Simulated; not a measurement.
**CaGa2: symmetry broken, then relaxed**

Aim: for CaGa2, relax the cell, disturb the structure and relax it again and break the symmetry and see whether a relaxation comes back.

Computed with an electronic-structure code (DFT PBE, scalar-relativistic, plane waves, PAW, unless a step's input says otherwise).

### Step 1. The system as given

It takes space group P6/mmm (No. 191, hexagonal). Conventional cell: a = 4.239 Å, b = 4.239 Å, c = 4.416 Å, α = 90.00°, β = 90.00°, γ = 120.00°. Around Ca (site symmetry 6/mmm) lie 12 Ga at 3.30 Å. Around Ga (site symmetry -6m2) lie 3 Ga at 2.45 Å.

Structure file:

```cif
data_structure
_symmetry_space_group_name_H-M 'P6/mmm'
_symmetry_Int_Tables_number 191
_cell_length_a 4.2389
_cell_length_b 4.2389
_cell_length_c 4.4164
_cell_angle_alpha 90.000
_cell_angle_beta 90.000
_cell_angle_gamma 120.000
_cell_volume 68.72
loop_
_atom_site_label
_atom_site_type_symbol
_atom_site_symmetry_multiplicity
_atom_site_Wyckoff_symbol
_atom_site_fract_x
_atom_site_fract_y
_atom_site_fract_z
_atom_site_occupancy
Ca1 Ca 1 a 0.00000 0.00000 0.00000 1
Ga1 Ga 2 d 0.33333 0.66667 0.50000 1
```

The structure comes from the Materials Project (structure only).

### Step 2. Quick check of gap, pressure and forces

input.yaml

```yaml
crystal:
  lattice:
    - [4.2388581123, 0.0, 0.0]
    - [-2.1194290561, 3.6709588083, 0.0]
    - [0.0, 0.0, 4.41640909]
  atoms:
    - { symbol: Ca, position: [0.0, 0.0, 0.0] }
    - { symbol: Ga, position: [0.33333333, 0.66666667, 0.5] }
    - { symbol: Ga, position: [0.66666667, 0.33333333, 0.5] }
basis:
  ecutwfc: 420
kpoints:
  mp_grid: { grid: [6, 6, 4] }
hamiltonian:
  xc: pbe
scf:
  occupations: { method: gaussian, width: 0.1 }
output:
  forces: true
  stress: true
  eigenvalues: true
```

Started as:

```
> dft run input.yaml --threads 1 --pin off --max-ram 2560MiB --backend cpu --events-out ev --progress --plain --runs-dir out
```

What it wrote (excerpt; [...] marks lines left out):

```text
Warning: RAYON_NUM_THREADS=1 ignored (pool sized by the plan → 1); use --threads N
[...]
Pseudopotentials: kind: paw
Pseudopotential: Ca, paw, valence charge 10, recommended cutoff 420 eV (normal), Ca.paw
Pseudopotential: Ga, paw, valence charge 13, recommended cutoff 420 eV (normal), Ga.paw
Functional definition: PBE
[...]
Crystal: 3 atoms, lattice volume = 68.722 Å³
Basis set: ecut = 420 eV, 1317 PW (Γ), exchange–correlation on 60×60×60 points (8 copies of the dense FFT grid, shifted against one another)
Bands: 22, of which v1, the nominal top of the filled ones, is band 18 counted from 1 (17 counted from 0)
Symmetry: 24 space group operations
Space group: P6/mmm (ITA 191), of the structure as read, at distance tolerance 4.1e-5 Å
[...]
SCF iter   8: F=-9384.321832 eV  HF=-9384.321832 eV  |F-HF|=1.02e-9  |Δ(HF+E_count)|=   5.04e-9  Δρ=2.34e-6  dr2=6.01e-9  ethr=2.78e-10  ⟨swp⟩=4.7  Hψ=1579  notcnv=0
[...]
SCF converged after 8 iterations
Free energy (F): -9384.321832 eV
[...]
E sigma→0 (E₀):  -9384.318682 eV
Entropy (-TS):   -0.006299 eV (-2.100 meV/atom)
Fermi energy:    8.244383 eV
[...]
--- Forces (eV/Å), atoms counted from 1 ---
  atom   1  Ca     0.00000000    -0.00000000     0.00000000
  atom   2  Ga    -0.00000000     0.00000000     0.00000000
  atom   3  Ga     0.00000000     0.00000000     0.00000000
[...]
--- Stress (GPa, compression-positive) ---
        2.394708      -0.000000       0.000000
       -0.000000       2.394708       0.000000
        0.000000       0.000000      -0.569401
  P = ⅓ Tr σ = 1.4067 GPa (14.067 kbar)
--- Band table (eV; the first three rows and the last of 21) ---
[... band rows left out ...]
[...]
```

It took 2.1 s on 1 thread of Arm Neoverse V1, shared host; peak memory 0.32 GiB.

From the probe: pressure 1.4 GPa, largest force 0.00 eV/Å, gap on this mesh none (metal). The gap decides the next run's mesh: 12×12×10 points.

### Step 3. Relaxing cell and atoms

Changes to input.yaml since step 2:

```diff
@@ -12,3 +12,3 @@
 kpoints:
-  mp_grid: { grid: [6, 6, 4] }
+  mp_grid: { grid: [12, 12, 10] }
 hamiltonian:
@@ -21 +21,6 @@
   eigenvalues: true
+relax:
+  adjacent_minimum: "off"
+  f_tol: 0.005
+  max_steps: 80
+  cell: { stress_tol: 0.05 }
```

Started as:

```
> dft run input.yaml --threads 1 --pin off --max-ram 2560MiB --backend cpu --events-out ev --progress --plain --runs-dir out
```

What it wrote:

```text
Warning: RAYON_NUM_THREADS=1 ignored (pool sized by the plan → 1); use --threads N
Engine: dft, aarch64-unknown-linux-gnu
[... 4 set-up lines as earlier in the session ...]
  parameter kappa = 0.804
  parameter beta = 0.06672455060314922
  exchange = pbe_x(kappa = kappa, mu = beta*pi^2/3)
  correlation = pbe_c(beta = beta)
Crystal: 3 atoms, lattice volume = 68.722 Å³
Basis set: ecut = 420 eV, 1317 PW (Γ), exchange–correlation on 60×60×60 points (8 copies of the dense FFT grid, shifted against one another)
Bands: 22, of which v1, the nominal top of the filled ones, is band 18 counted from 1 (17 counted from 0)
[... 2 set-up lines as earlier in the session ...]
k-points: 114 of 1440
Non-local potential: Ca, projectors of the file, l = 0: 3, l = 1: 2, l = 2: 2
Non-local potential: Ga, projectors of the file, l = 0: 2, l = 1: 2, l = 2: 3, l = 3: 1
PAW form: soft (Blöchl's): semilocal exchange-correlation on the pseudo side does not see the compensation charge
PAW one-centre angular grid: Ca, 110 points (default); XC on 64 Gauss nodes
PAW one-centre angular grid: Ga, 590 points (default); XC on 64 Gauss nodes
Initial density: superposition of atomic densities (neutral atoms: chi_scale 0, normalization atom), corrected by the library's trained network
Initial wavefunctions: pseudopotential atomic-orbital guess
Functional: x = pbe(κ = 0.804, μ = 0.2195149727645171), c = pbe(β = 0.06672455060314922)
SCF iter   1: F=—  HF=-9384.348936 eV  |F-HF|=—  |Δ(HF+E_count)|=         —  Δρ=2.67e-3  dr2=1.11e-2  ethr=1.77e-3  ⟨swp⟩=6.6  Hψ=12300  notcnv=0
preconditioner: auto → Kerker (q_TF=auto, 2.450 Å⁻¹)  [metal: Δε(μ)=0.017 eV  Ē_g=16.035 eV  σ=0.100 eV  W_gap=0.10  n_scr=20 (ndim 8)  ℏωp=26.1 eV  f_vac=0.000  D(μ)=1.76/eV (n_scr^D=8)]
SCF iter   2: F=—  HF=-9384.347615 eV  |F-HF|=—  |Δ(HF+E_count)|=   1.32e-3  Δρ=1.71e-3  dr2=4.35e-3  ethr=3.09e-5  ⟨swp⟩=1.1  Hψ=3427  notcnv=0
SCF iter   3: F=—  HF=-9384.346787 eV  |F-HF|=—  |Δ(HF+E_count)|=   8.28e-4  Δρ=7.25e-4  dr2=7.18e-4  ethr=1.21e-5  ⟨swp⟩=3.0  Hψ=4403  notcnv=0
SCF iter   4: F=—  HF=-9384.346535 eV  |F-HF|=—  |Δ(HF+E_count)|=   2.52e-4  Δρ=2.84e-4  dr2=1.24e-4  ethr=2.00e-6  ⟨swp⟩=2.0  Hψ=4091  notcnv=0
SCF iter   5: F=—  HF=-9384.346517 eV  |F-HF|=—  |Δ(HF+E_count)|=   1.82e-5  Δρ=1.30e-4  dr2=1.35e-5  ethr=3.44e-7  ⟨swp⟩=2.0  Hψ=4089  notcnv=0
SCF iter   6: F=—  HF=-9384.346499 eV  |F-HF|=—  |Δ(HF+E_count)|=   1.82e-5  Δρ=3.00e-5  dr2=9.56e-7  ethr=3.75e-8  ⟨swp⟩=2.0  Hψ=2957  notcnv=0
SCF iter   7: F=-9384.346499 eV  HF=-9384.346499 eV  |F-HF|=1.67e-8  |Δ(HF+E_count)|=   7.70e-8  Δρ=7.14e-6  dr2=6.43e-8  ethr=2.78e-10  ⟨swp⟩=3.4  Hψ=10140  notcnv=0
SCF 1 converged in 7 iterations: F = -9384.346499 eV  dr2 = 6.43e-8
relax step   1: F+E_penalty+E_count = -9384.34649914 eV  Δ(F+E_penalty+E_count) = +0.000e0 eV  max|allowed force component| = 4.318e-17 eV/Å  Δτ_max = 0.0000 Å  P = +1.488 GPa  Ω = 68.722 Å³  (7 SCF iters, dr2 threshold 1.00e-7 eV, accepted)
Crystal: 3 atoms, lattice volume = 69.815 Å³
Basis set: ecut = 420 eV, 1353 PW (Γ), exchange–correlation on 60×60×60 points (8 copies of the dense FFT grid, shifted against one another)
Initial density: handed on by an earlier stage of this run
Initial wavefunctions: those handed on with the density
iter 1 solved again at ethr=2.15e-6 eV; its pass at ethr=3.10e-3 eV (dr2=7.75e-4 eV) is discarded
SCF iter   1: F=—  HF=-9384.359588 eV  |F-HF|=—  |Δ(HF+E_count)|=         —  Δρ=1.05e-3  dr2=7.27e-4  ethr=2.15e-6  ⟨swp⟩=2.0  Hψ=15300  notcnv=0
preconditioner: auto → Kerker (q_TF=auto, 2.443 Å⁻¹)  [metal: Δε(μ)=0.009 eV  Ē_g=15.967 eV  σ=0.100 eV  W_gap=0.05  n_scr=20 (ndim 8)  ℏωp=25.9 eV  f_vac=0.000  D(μ)=1.82/eV (n_scr^D=8)]
SCF iter   2: F=—  HF=-9384.359473 eV  |F-HF|=—  |Δ(HF+E_count)|=   1.14e-4  Δρ=5.29e-4  dr2=2.21e-4  ethr=2.02e-6  ⟨swp⟩=2.4  Hψ=3993  notcnv=0
SCF iter   3: F=—  HF=-9384.359446 eV  |F-HF|=—  |Δ(HF+E_count)|=   2.72e-5  Δρ=3.04e-4  dr2=7.24e-5  ethr=6.15e-7  ⟨swp⟩=2.0  Hψ=4018  notcnv=0
SCF iter   4: F=—  HF=-9384.359435 eV  |F-HF|=—  |Δ(HF+E_count)|=   1.11e-5  Δρ=1.12e-4  dr2=1.57e-5  ethr=2.01e-7  ⟨swp⟩=2.0  Hψ=4099  notcnv=0
SCF iter   5: F=—  HF=-9384.359436 eV  |F-HF|=—  |Δ(HF+E_count)|=   7.77e-7  Δρ=2.54e-5  dr2=1.19e-6  ethr=4.36e-8  ⟨swp⟩=2.0  Hψ=2957  notcnv=0
SCF iter   6: F=-9384.359436 eV  HF=-9384.359436 eV  |F-HF|=5.55e-8  |Δ(HF+E_count)|=   2.12e-9  Δρ=8.35e-6  dr2=9.14e-8  ethr=8.33e-10  ⟨swp⟩=5.2  Hψ=11255  notcnv=0
SCF 2 converged in 6 iterations: F = -9384.359436 eV  dr2 = 9.14e-8
relax step   2: F+E_penalty+E_count = -9384.35943555 eV  Δ(F+E_penalty+E_count) = -1.294e-2 eV  max|allowed force component| = 8.635e-17 eV/Å  Δτ_max = 0.0000 Å  P = +0.413 GPa  Ω = 69.815 Å³  energy of the carried Pulay correction = -1.994e-4 eV  (6 SCF iters, dr2 threshold 3.00e-7 eV, accepted)
Crystal: 3 atoms, lattice volume = 70.179 Å³
Basis set: ecut = 420 eV, 1365 PW (Γ), exchange–correlation on 60×60×60 points (8 copies of the dense FFT grid, shifted against one another)
iter 1 solved again at ethr=1.69e-6 eV; its pass at ethr=3.10e-3 eV (dr2=6.10e-4 eV) is discarded
SCF iter   1: F=—  HF=-9384.364192 eV  |F-HF|=—  |Δ(HF+E_count)|=         —  Δρ=8.74e-4  dr2=5.79e-4  ethr=1.69e-6  ⟨swp⟩=2.1  Hψ=15948  notcnv=0
preconditioner: auto → Kerker (q_TF=auto, 2.441 Å⁻¹)  [metal: Δε(μ)=0.003 eV  Ē_g=15.927 eV  σ=0.100 eV  W_gap=0.02  n_scr=20 (ndim 8)  ℏωp=25.8 eV  f_vac=0.000  D(μ)=1.58/eV (n_scr^D=8)]
SCF iter   2: F=—  HF=-9384.364190 eV  |F-HF|=—  |Δ(HF+E_count)|=   1.67e-6  Δρ=5.44e-4  dr2=3.12e-4  ethr=1.61e-6  ⟨swp⟩=1.0  Hψ=2508  notcnv=0
SCF iter   3: F=—  HF=-9384.364211 eV  |F-HF|=—  |Δ(HF+E_count)|=   2.12e-5  Δρ=1.63e-4  dr2=3.75e-5  ethr=8.66e-7  ⟨swp⟩=2.7  Hψ=4073  notcnv=0
SCF iter   4: F=—  HF=-9384.364183 eV  |F-HF|=—  |Δ(HF+E_count)|=   2.85e-5  Δρ=1.33e-4  dr2=1.74e-5  ethr=1.04e-7  ⟨swp⟩=2.0  Hψ=3665  notcnv=0
SCF iter   5: F=—  HF=-9384.364179 eV  |F-HF|=—  |Δ(HF+E_count)|=   4.09e-6  Δρ=2.55e-5  dr2=8.25e-7  ethr=4.84e-8  ⟨swp⟩=2.9  Hψ=4219  notcnv=0
SCF iter   6: F=-9384.364179 eV  HF=-9384.364179 eV  |F-HF|=5.25e-8  |Δ(HF+E_count)|=   5.72e-8  Δρ=8.32e-6  dr2=1.16e-7  ethr=8.33e-10  ⟨swp⟩=5.9  Hψ=11552  notcnv=0
SCF 3 converged in 6 iterations: F = -9384.364179 eV  dr2 = 1.16e-7
relax step   3: F+E_penalty+E_count = -9384.36417869 eV  Δ(F+E_penalty+E_count) = -4.743e-3 eV  max|allowed force component| = 2.405e-16 eV/Å  Δτ_max = 0.0000 Å  P = -0.191 GPa  Ω = 70.179 Å³  energy of the carried Pulay correction = -2.677e-4 eV  (6 SCF iters, dr2 threshold 3.00e-7 eV, accepted)
Crystal: 3 atoms, lattice volume = 69.676 Å³
iter 1 solved again at ethr=2.00e-6 eV; its pass at ethr=3.10e-3 eV (dr2=7.20e-4 eV) is discarded
SCF iter   1: F=—  HF=-9384.366033 eV  |F-HF|=—  |Δ(HF+E_count)|=         —  Δρ=6.33e-4  dr2=7.36e-4  ethr=2.00e-6  ⟨swp⟩=2.0  Hψ=15656  notcnv=0
preconditioner: auto → Kerker (q_TF=auto, 2.444 Å⁻¹)  [metal: Δε(μ)=0.017 eV  Ē_g=15.921 eV  σ=0.100 eV  W_gap=0.10  n_scr=20 (ndim 8)  ℏωp=25.9 eV  f_vac=0.000  D(μ)=1.38/eV (n_scr^D=8)]
SCF iter   2: F=—  HF=-9384.365922 eV  |F-HF|=—  |Δ(HF+E_count)|=   1.11e-4  Δρ=4.39e-4  dr2=3.59e-4  ethr=2.00e-6  ⟨swp⟩=1.6  Hψ=2589  notcnv=0
SCF iter   3: F=—  HF=-9384.365856 eV  |F-HF|=—  |Δ(HF+E_count)|=   6.59e-5  Δρ=2.07e-4  dr2=4.01e-5  ethr=9.98e-7  ⟨swp⟩=2.0  Hψ=4107  notcnv=0
SCF iter   4: F=—  HF=-9384.365825 eV  |F-HF|=—  |Δ(HF+E_count)|=   3.07e-5  Δρ=7.61e-5  dr2=7.27e-6  ethr=1.11e-7  ⟨swp⟩=2.0  Hψ=4124  notcnv=0
SCF iter   5: F=—  HF=-9384.365824 eV  |F-HF|=—  |Δ(HF+E_count)|=   1.02e-6  Δρ=2.37e-5  dr2=1.21e-6  ethr=2.02e-8  ⟨swp⟩=2.0  Hψ=4337  notcnv=0
SCF iter   6: F=-9384.365824 eV  HF=-9384.365824 eV  |F-HF|=8.32e-8  |Δ(HF+E_count)|=   2.73e-7  Δρ=8.30e-6  dr2=1.31e-7  ethr=8.33e-10  ⟨swp⟩=6.5  Hψ=12867  notcnv=0
SCF 4 converged in 6 iterations: F = -9384.365824 eV  dr2 = 1.31e-7
relax step   4: F+E_penalty+E_count = -9384.36582408 eV  Δ(F+E_penalty+E_count) = -1.645e-3 eV  max|allowed force component| = 6.168e-17 eV/Å  Δτ_max = 0.0000 Å  P = -0.087 GPa  Ω = 69.676 Å³  energy of the carried Pulay correction = -1.800e-4 eV  (6 SCF iters, dr2 threshold 3.00e-7 eV, accepted)
Crystal: 3 atoms, lattice volume = 69.382 Å³
Basis set: ecut = 420 eV, 1341 PW (Γ), exchange–correlation on 60×60×60 points (8 copies of the dense FFT grid, shifted against one another)
iter 1 solved again at ethr=7.94e-7 eV; its pass at ethr=3.10e-3 eV (dr2=2.86e-4 eV) is discarded
SCF iter   1: F=—  HF=-9384.366250 eV  |F-HF|=—  |Δ(HF+E_count)|=         —  Δρ=3.59e-4  dr2=2.52e-4  ethr=7.94e-7  ⟨swp⟩=3.1  Hψ=14958  notcnv=0
preconditioner: auto → Kerker (q_TF=auto, 2.446 Å⁻¹)  [metal: Δε(μ)=0.050 eV  Ē_g=15.937 eV  σ=0.100 eV  W_gap=0.27  n_scr=20 (ndim 8)  ℏωp=26.0 eV  f_vac=0.000  D(μ)=1.31/eV (n_scr^D=8)]
SCF iter   2: F=—  HF=-9384.366210 eV  |F-HF|=—  |Δ(HF+E_count)|=   4.01e-5  Δρ=2.46e-4  dr2=1.16e-4  ethr=6.99e-7  ⟨swp⟩=1.6  Hψ=2598  notcnv=0
SCF iter   3: F=—  HF=-9384.366192 eV  |F-HF|=—  |Δ(HF+E_count)|=   1.87e-5  Δρ=1.57e-4  dr2=2.23e-5  ethr=3.22e-7  ⟨swp⟩=2.0  Hψ=4103  notcnv=0
SCF iter   4: F=—  HF=-9384.366166 eV  |F-HF|=—  |Δ(HF+E_count)|=   2.55e-5  Δρ=4.52e-5  dr2=2.57e-6  ethr=6.20e-8  ⟨swp⟩=2.0  Hψ=4121  notcnv=0
SCF iter   5: F=—  HF=-9384.366166 eV  |F-HF|=—  |Δ(HF+E_count)|=   2.36e-7  Δρ=2.10e-5  dr2=4.48e-7  ethr=7.14e-9  ⟨swp⟩=2.0  Hψ=4100  notcnv=0
SCF iter   6: F=-9384.366166 eV  HF=-9384.366166 eV  |F-HF|=1.61e-8  |Δ(HF+E_count)|=   1.63e-7  Δρ=7.32e-6  dr2=3.46e-8  ethr=2.65e-10  ⟨swp⟩=6.3  Hψ=12988  notcnv=0
SCF 5 converged in 6 iterations: F = -9384.366166 eV  dr2 = 3.46e-8
relax step   5: F+E_penalty+E_count = -9384.36616570 eV  Δ(F+E_penalty+E_count) = -3.416e-4 eV  max|allowed force component| = 1.295e-16 eV/Å  Δτ_max = 0.0000 Å  P = -0.012 GPa  Ω = 69.382 Å³  energy of the carried Pulay correction = -1.283e-4 eV  (6 SCF iters, dr2 threshold 9.54e-8 eV, accepted)
Initial wavefunctions: pseudopotential atomic-orbital guess (no wavefunctions were taken with the density)
iter 1 solved again at ethr=1.99e-7 eV; its pass at ethr=3.10e-3 eV (dr2=7.16e-5 eV) is discarded
SCF iter   1: F=—  HF=-9384.365070 eV  |F-HF|=—  |Δ(HF+E_count)|=         —  Δρ=4.78e-4  dr2=3.54e-6  ethr=1.99e-7  ⟨swp⟩=3.0  Hψ=18120  notcnv=0
preconditioner: auto → Kerker (q_TF=auto, 2.446 Å⁻¹)  [metal: Δε(μ)=0.048 eV  Ē_g=15.949 eV  σ=0.100 eV  W_gap=0.27  n_scr=20 (ndim 8)  ℏωp=26.0 eV  f_vac=0.000  D(μ)=1.30/eV (n_scr^D=8)]
SCF iter   2: F=—  HF=-9384.365947 eV  |F-HF|=—  |Δ(HF+E_count)|=   8.76e-4  Δρ=2.42e-4  dr2=8.82e-7  ethr=9.85e-9  ⟨swp⟩=2.0  Hψ=2876  notcnv=0
SCF iter   3: F=—  HF=-9384.366247 eV  |F-HF|=—  |Δ(HF+E_count)|=   3.00e-4  Δρ=7.62e-6  dr2=1.48e-8  ethr=2.45e-9  ⟨swp⟩=2.0  Hψ=2852  notcnv=0
SCF iter   4: F=—  HF=-9384.366247 eV  |F-HF|=—  |Δ(HF+E_count)|=   1.45e-7  Δρ=2.14e-6  dr2=3.86e-9  ethr=4.11e-11  ⟨swp⟩=2.0  Hψ=4344  notcnv=0
SCF iter   5: F=—  HF=-9384.366247 eV  |F-HF|=—  |Δ(HF+E_count)|=   5.56e-9  Δρ=9.50e-7  dr2=1.88e-9  ethr=1.07e-11  ⟨swp⟩=2.0  Hψ=3648  notcnv=0
SCF iter   6: F=—  HF=-9384.366247 eV  |F-HF|=—  |Δ(HF+E_count)|=  4.40e-10  Δρ=2.07e-7  dr2=8.89e-11  ethr=5.23e-12  ⟨swp⟩=3.0  Hψ=4372  notcnv=0
SCF iter   7: F=-9384.366247 eV  HF=-9384.366247 eV  |F-HF|=3.64e-12  |Δ(HF+E_count)|=  2.55e-11  Δρ=4.52e-8  dr2=1.56e-12  ethr=1.00e-12  ⟨swp⟩=5.4  Hψ=11129  notcnv=0
SCF 6 converged in 7 iterations: F = -9384.366247 eV  dr2 = 1.56e-12
relax step   6: F+E_penalty+E_count = -9384.36624679 eV  Δ(F+E_penalty+E_count) = -8.109e-5 eV  max|allowed force component| = 7.401e-17 eV/Å  Δτ_max = 0.0000 Å  P = -0.014 GPa  Ω = 69.382 Å³  stress off target by 3.70e-2 GPa  SCF on the basis re-selected at this cell (its energy is not comparable with the rows above)  (7 SCF iters)
basis re-selected at this cell: Δ(F+E_penalty+E_count) = -8.109e-5 eV, ΔP = -0.002 GPa vs the last step (what re-selecting the basis moved, of the pressure what is left beyond the Pulay correction that the steps carried, after the strain that the cell walked since its last selection, with what the two solves' SCF thresholds leave and, on support functions, any second-order correction that the steps lacked; it is no measure of the basis error at this ecutwfc). This SCF's stress stands 3.70e-2 GPa from its target on what of the cell is left free (relax.cell.stress_tol is 5.00e-2 GPa) and its largest allowed force component is 7.40e-17 eV/Å (relax.f_tol is 5.00e-3 eV/Å): within both
SCF converged after 7 iterations
Free energy (F): -9384.366247 eV
Harris-Foulkes:  -9384.366247 eV  (|F-HF|=3.64e-12)
Internal energy: -9384.359727 eV  (E = F + TS)
E sigma→0 (E₀):  -9384.362987 eV
Entropy (-TS):   -0.006520 eV (-2.173 meV/atom)
Fermi energy:    8.141525 eV
--- Per-component energies (eV) ---
  E_band       = -242.617125
  E_kinetic    = 509.082961
  E_local      = -4811.612588  (includes V_loc(G=0)·N_el)
  E_nonlocal   = 907.892322
  E_hartree    = 2159.111080
  E_xc         = -276.297475
  E_vxc        = -288.204975  (∫ρ·V_xc dr)
  E_paw        = -4830.689904  (= ΣΔE_a)
  E_vpaw       = -877.996739  (= ΣTr[D̂ρ^β])
  E_aug_tail   = -0.000228  (compensation charges beyond the density's cutoff)
  E_ewald      = -3041.845895
  E_smearing   = -0.006520  (= −TS)
  E_closure    = -0.000000  (closes the sum)
  Σ components = -9384.366247   (vs F -9384.366247, Δ=0.00e0)
--- Forces (eV/Å), atoms counted from 1 ---
  atom   1  Ca     0.00000000     0.00000000     0.00000000
  atom   2  Ga     0.00000000    -0.00000000     0.00000000
  atom   3  Ga    -0.00000000     0.00000000    -0.00000000
  max |Σ_I F_I| component: 1.11e-16 eV/Å
--- Stress (GPa, compression-positive) ---
       -0.002911      -0.000000       0.000000
       -0.000000      -0.002911       0.000000
        0.000000       0.000000      -0.037012
  P = ⅓ Tr σ = -0.0143 GPa (-0.143 kbar)
--- Band table (eV; the first three rows and the last of 114) ---
  k-point 0: bands = ["-33.0362", "-14.0667", "-14.0241", "-14.0241", "-6.6038", "-6.4973", "-6.4973", "-6.4936", "-6.4936", "-6.3330", "-6.3330", "-6.2761", "-6.2761", "-6.2494", "-1.0901", "7.9450", "7.9521", "7.9521", "8.9321", "9.0742", "11.7894", "11.7894"]
  k-point 1: bands = ["-33.0361", "-14.0707", "-14.0238", "-14.0238", "-6.6028", "-6.4973", "-6.4973", "-6.4942", "-6.4942", "-6.3334", "-6.3334", "-6.2759", "-6.2759", "-6.2484", "-1.0321", "7.1935", "8.0173", "8.0173", "8.9877", "9.7203", "11.1523", "11.1523"]
  k-point 2: bands = ["-33.0357", "-14.0813", "-14.0229", "-14.0229", "-6.6003", "-6.4974", "-6.4974", "-6.4955", "-6.4955", "-6.3343", "-6.3343", "-6.2754", "-6.2754", "-6.2458", "-0.8702", "6.1289", "8.2065", "8.2065", "9.1470", "10.5224", "10.6181", "10.6181"]
  k-point 113: bands = ["-33.0320", "-14.0960", "-14.0499", "-14.0499", "-6.7296", "-6.5680", "-6.5680", "-6.5430", "-6.3919", "-6.3919", "-6.2445", "-6.2445", "-6.2396", "-6.0529", "2.1562", "2.1562", "5.5292", "7.1899", "7.1899", "10.9579", "12.2143", "12.2143"]
--- Relaxed structure (5 steps of the walk, 5 accepted, 1 SCFs on fresh bases) ---
  F+E_penalty+E_count = -9384.36624679 eV   max|allowed force component| = 7.401e-17 eV/Å   (the final SCF, on the basis selected at the relaxed cell)
  cell:  # Å, volume = 69.3816 Å³
    - [4.328982326739782, -2.9481217611989204e-11, 0.0]
    - [-2.1644911633443593, 3.7490086675052585, 0.0]
    - [0.0, 0.0, 4.275057902644259]
  atoms:
    - { symbol: Ca, position: [8.894580608651008e-35, 4.6634621028569396e-35, 0.0] }
    - { symbol: Ga, position: [0.33333333333333337, 0.6666666666666669, 0.5000000000000001] }
    - { symbol: Ga, position: [0.6666666666666667, 0.3333333333333334, 0.5000000000000001] }
```

Run time: 64 s. Hardware: 1 thread of Arm Neoverse V1, shared host; peak memory 0.43 GiB.

Step by step:

```
step  energy from step 1 (eV/cell)  largest force component (eV/Å)  pressure (GPa)  volume (Å³)
   1                        0.0000                          0.0000            1.49        68.72
   2                       -0.0129                          0.0000            0.41        69.81
   3                       -0.0177                          0.0000           -0.19        70.18
   4                       -0.0193                          0.0000           -0.09        69.68
   5                       -0.0197                          0.0000           -0.01        69.38
   6                       -0.0197                          0.0000           -0.01        69.38
```

Step 1 is the start. Step 6 repeats the geometry before it on a plane-wave basis chosen anew for that cell, so its energy need not be comparable with the rows above.

|  | before | after | change |
| --- | --- | --- | --- |
| a (Å) | 4.239 | 4.329 | +2.1 % |
| b (Å) | 4.239 | 4.329 | +2.1 % |
| c (Å) | 4.416 | 4.275 | -3.2 % |
| volume (Å³/atom) | 22.91 | 23.13 | +1.0 % |
| shortest distance (Å) | 2.447 | 2.499 | +2.1 % |
| space group (0.01 Å) | P6/mmm | P6/mmm | same |

Forces and stress were held to the start's 24 operations: a distortion of lower symmetry was not tested.

[end of part 1 of 3]
